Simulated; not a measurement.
# Molecular dynamics of Rb$_{4}$In$_{2}$S$_{5}$

Input file:

```yaml
accuracy: low
crystal:
  lattice:
    - [7.729962, 0.0, 0.0]
    - [0.723535, 9.475035, 0.0]
    - [3.60261, 2.967011, 9.986568]
  atoms:
    - { symbol: Rb, position: [0.79285651, 0.58820154, 0.54933558] }
    - { symbol: Rb, position: [0.50488972, 0.29231166, 0.05232038] }
    - { symbol: Rb, position: [0.07156505, 0.20824146, 0.85431263] }
    - { symbol: Rb, position: [0.95317831, 0.88361128, -0.00628662] }
    - { symbol: Rb, position: [0.50412557, 0.18990889, 0.47181636] }
    - { symbol: Rb, position: [0.38794447, 0.81250013, 0.39458431] }
    - { symbol: Rb, position: [0.55202279, 0.88697582, 0.78993147] }
    - { symbol: Rb, position: [0.34025918, 0.55302076, 0.27572587] }
    - { symbol: In, position: [0.11830625, 0.60001342, 0.77716108] }
    - { symbol: In, position: [-0.00414285, 0.09811851, 0.2983811] }
    - { symbol: In, position: [0.98015697, 1.0787736, 0.56909558] }
    - { symbol: In, position: [0.91439786, 0.48702395, 0.12078767] }
    - { symbol: S, position: [0.25079211, 0.99012135, 0.14422829] }
    - { symbol: S, position: [0.79471459, 0.59482907, 0.93857648] }
    - { symbol: S, position: [0.79032792, 0.21824102, 0.17915323] }
    - { symbol: S, position: [0.15269665, 0.91581176, 0.70306357] }
    - { symbol: S, position: [0.81634968, 0.92955761, 0.47907332] }
    - { symbol: S, position: [0.13942223, 0.28599175, 0.39424424] }
    - { symbol: S, position: [0.25999591, 0.56848087, -0.03785171] }
    - { symbol: S, position: [0.26589383, 0.44437367, 0.62238762] }
    - { symbol: S, position: [0.7720911, 0.22846014, 0.73176793] }
    - { symbol: S, position: [0.79594501, 0.65329942, 0.26617285] }
basis:
  ecutwfc: 420.0
kpoints:
  mp_grid: { grid: [1, 1, 1] }
hamiltonian:
  xc: pbe
scf:
  occupations: { method: fermi_dirac, width: 0.05 }
  lower_state_search: "off"
md:
  timestep: 2
  n_steps: 400
  ensemble: nve
  temperature: 1950.0
  initial_velocities: maxwell_boltzmann
  seed: 133679
```

Run as:

```bash
$ dft run input.yaml --threads 2 --pin off --max-ram 5120MiB --backend cpu --events-out ev --progress --plain --runs-dir out
```

It goes on from the last frame of an earlier run, with new velocities.

Output, in part (step lines):

```
md step     0: t =     0.00 fs  T =  1950.0 K  F+E_penalty+E_count = -57567.44234554 eV  E_kin = 5.293197 eV  conserved = -57562.14914859 eV  (9 SCF iters)
md step     1: t =     2.00 fs  T =  1976.7 K  F+E_penalty+E_count = -57567.51481903 eV  E_kin = 5.365655 eV  conserved = -57562.14916391 eV  (8 SCF iters)
md step     2: t =     4.00 fs  T =  2008.3 K  F+E_penalty+E_count = -57567.60068961 eV  E_kin = 5.451381 eV  conserved = -57562.14930845 eV  (8 SCF iters)
md step     3: t =     6.00 fs  T =  2043.9 K  F+E_penalty+E_count = -57567.69782177 eV  E_kin = 5.548216 eV  conserved = -57562.14960572 eV  (8 SCF iters)
md step     4: t =     8.00 fs  T =  2082.1 K  F+E_penalty+E_count = -57567.80179315 eV  E_kin = 5.651742 eV  conserved = -57562.15005095 eV  (8 SCF iters)
md step     5: t =    10.00 fs  T =  2120.3 K  F+E_penalty+E_count = -57567.90598550 eV  E_kin = 5.755376 eV  conserved = -57562.15060911 eV  (3 SCF iters)
md step     6: t =    12.00 fs  T =  2155.5 K  F+E_penalty+E_count = -57568.00212967 eV  E_kin = 5.850910 eV  conserved = -57562.15122013 eV  (3 SCF iters)
md step     7: t =    14.00 fs  T =  2184.4 K  F+E_penalty+E_count = -57568.08122469 eV  E_kin = 5.929414 eV  conserved = -57562.15181039 eV  (3 SCF iters)
[... lines left out ...]
md step   400: t =   800.00 fs  T =  2053.5 K  F+E_penalty+E_count = -57567.72425261 eV  E_kin = 5.574131 eV  conserved = -57562.15012116 eV  (7 SCF iters)
```

The steps, from the saved trajectory:

```json
{"time (fs)": "0", "T (K)": "1950", "potential energy less start (eV)": "0.000", "conserved less start (meV/atom)": "0.00"}
{"time (fs)": "26", "T (K)": "2111", "potential energy less start (eV)": "-0.438", "conserved less start (meV/atom)": "-0.10"}
{"time (fs)": "52", "T (K)": "1855", "potential energy less start (eV)": "0.256", "conserved less start (meV/atom)": "-0.08"}
{"time (fs)": "78", "T (K)": "1655", "potential energy less start (eV)": "0.802", "conserved less start (meV/atom)": "-0.02"}
{"time (fs)": "104", "T (K)": "1806", "potential energy less start (eV)": "0.392", "conserved less start (meV/atom)": "-0.02"}
{"time (fs)": "130", "T (K)": "2218", "potential energy less start (eV)": "-0.730", "conserved less start (meV/atom)": "-0.07"}
{"time (fs)": "156", "T (K)": "1925", "potential energy less start (eV)": "0.070", "conserved less start (meV/atom)": "0.06"}
{"time (fs)": "182", "T (K)": "2017", "potential energy less start (eV)": "-0.184", "conserved less start (meV/atom)": "-0.08"}
{"time (fs)": "208", "T (K)": "1842", "potential energy less start (eV)": "0.294", "conserved less start (meV/atom)": "0.00"}
{"time (fs)": "234", "T (K)": "1885", "potential energy less start (eV)": "0.174", "conserved less start (meV/atom)": "-0.11"}
{"time (fs)": "260", "T (K)": "1673", "potential energy less start (eV)": "0.751", "conserved less start (meV/atom)": "-0.07"}
{"time (fs)": "286", "T (K)": "1945", "potential energy less start (eV)": "0.012", "conserved less start (meV/atom)": "-0.03"}
{"time (fs)": "312", "T (K)": "2338", "potential energy less start (eV)": "-1.055", "conserved less start (meV/atom)": "-0.06"}
{"time (fs)": "338", "T (K)": "2341", "potential energy less start (eV)": "-1.064", "conserved less start (meV/atom)": "-0.08"}
{"time (fs)": "364", "T (K)": "1908", "potential energy less start (eV)": "0.114", "conserved less start (meV/atom)": "-0.05"}
{"time (fs)": "390", "T (K)": "1581", "potential energy less start (eV)": "1.001", "conserved less start (meV/atom)": "-0.05"}
{"time (fs)": "416", "T (K)": "1444", "potential energy less start (eV)": "1.373", "conserved less start (meV/atom)": "-0.01"}
{"time (fs)": "442", "T (K)": "1591", "potential energy less start (eV)": "0.973", "conserved less start (meV/atom)": "-0.05"}
{"time (fs)": "468", "T (K)": "1526", "potential energy less start (eV)": "1.152", "conserved less start (meV/atom)": "0.01"}
{"time (fs)": "494", "T (K)": "1914", "potential energy less start (eV)": "0.096", "conserved less start (meV/atom)": "-0.05"}
{"time (fs)": "520", "T (K)": "2096", "potential energy less start (eV)": "-0.398", "conserved less start (meV/atom)": "-0.04"}
{"time (fs)": "546", "T (K)": "1944", "potential energy less start (eV)": "0.016", "conserved less start (meV/atom)": "-0.05"}
{"time (fs)": "572", "T (K)": "1956", "potential energy less start (eV)": "-0.018", "conserved less start (meV/atom)": "-0.06"}
{"time (fs)": "598", "T (K)": "1888", "potential energy less start (eV)": "0.168", "conserved less start (meV/atom)": "-0.06"}
{"time (fs)": "624", "T (K)": "1856", "potential energy less start (eV)": "0.254", "conserved less start (meV/atom)": "-0.02"}
{"time (fs)": "650", "T (K)": "2034", "potential energy less start (eV)": "-0.230", "conserved less start (meV/atom)": "-0.08"}
{"time (fs)": "676", "T (K)": "1871", "potential energy less start (eV)": "0.212", "conserved less start (meV/atom)": "-0.06"}
{"time (fs)": "702", "T (K)": "1741", "potential energy less start (eV)": "0.566", "conserved less start (meV/atom)": "0.00"}
{"time (fs)": "728", "T (K)": "1875", "potential energy less start (eV)": "0.203", "conserved less start (meV/atom)": "-0.05"}
{"time (fs)": "754", "T (K)": "1903", "potential energy less start (eV)": "0.127", "conserved less start (meV/atom)": "-0.04"}
{"time (fs)": "780", "T (K)": "2062", "potential energy less start (eV)": "-0.305", "conserved less start (meV/atom)": "-0.06"}
```

The run went to its last step. The conserved energy stayed within 0.17 meV per atom of its start (net change -0.044 meV per atom), so the integration is sound. A run of 0.8 ps of so small a system gives no equilibrium averages. Limits of this set-up: coarse k mesh, low accuracy level.

Mean squared displacements from the first frame to the last, about the centre of mass: Rb 1.15 Å², In 0.28 Å², S 0.83 Å².

Last frame:

```xyz
22
Lattice="7.7300 0.0000 0.0000 0.7235 9.4750 0.0000 3.6026 2.9670 9.9866" Properties=species:S:1:pos:R:3
Rb 8.231 6.199 5.192
Rb 3.928 3.191 0.568
Rb 4.935 4.120 8.063
Rb 7.768 8.637 0.658
Rb 6.356 3.445 3.894
Rb 6.101 9.048 4.534
Rb 7.446 10.650 7.677
Rb 3.304 6.960 3.882
In 4.339 8.558 7.551
In 1.504 1.628 2.814
In 9.979 11.919 5.907
In 7.460 4.862 0.868
S 3.546 9.361 1.739
S 9.706 8.458 8.830
S 7.275 2.357 1.329
S 4.450 10.691 6.163
S 8.869 9.776 4.924
S 1.858 3.645 3.896
S 1.859 5.389 0.069
S 5.558 6.728 6.847
S 7.931 3.645 7.606
S 6.389 6.277 2.649
```

Time of the run: 4.9 min on 2 threads of AMD EPYC 9R45 96-Core Processor (Zen 5), with other jobs on the host, peak memory 0.79 GiB.
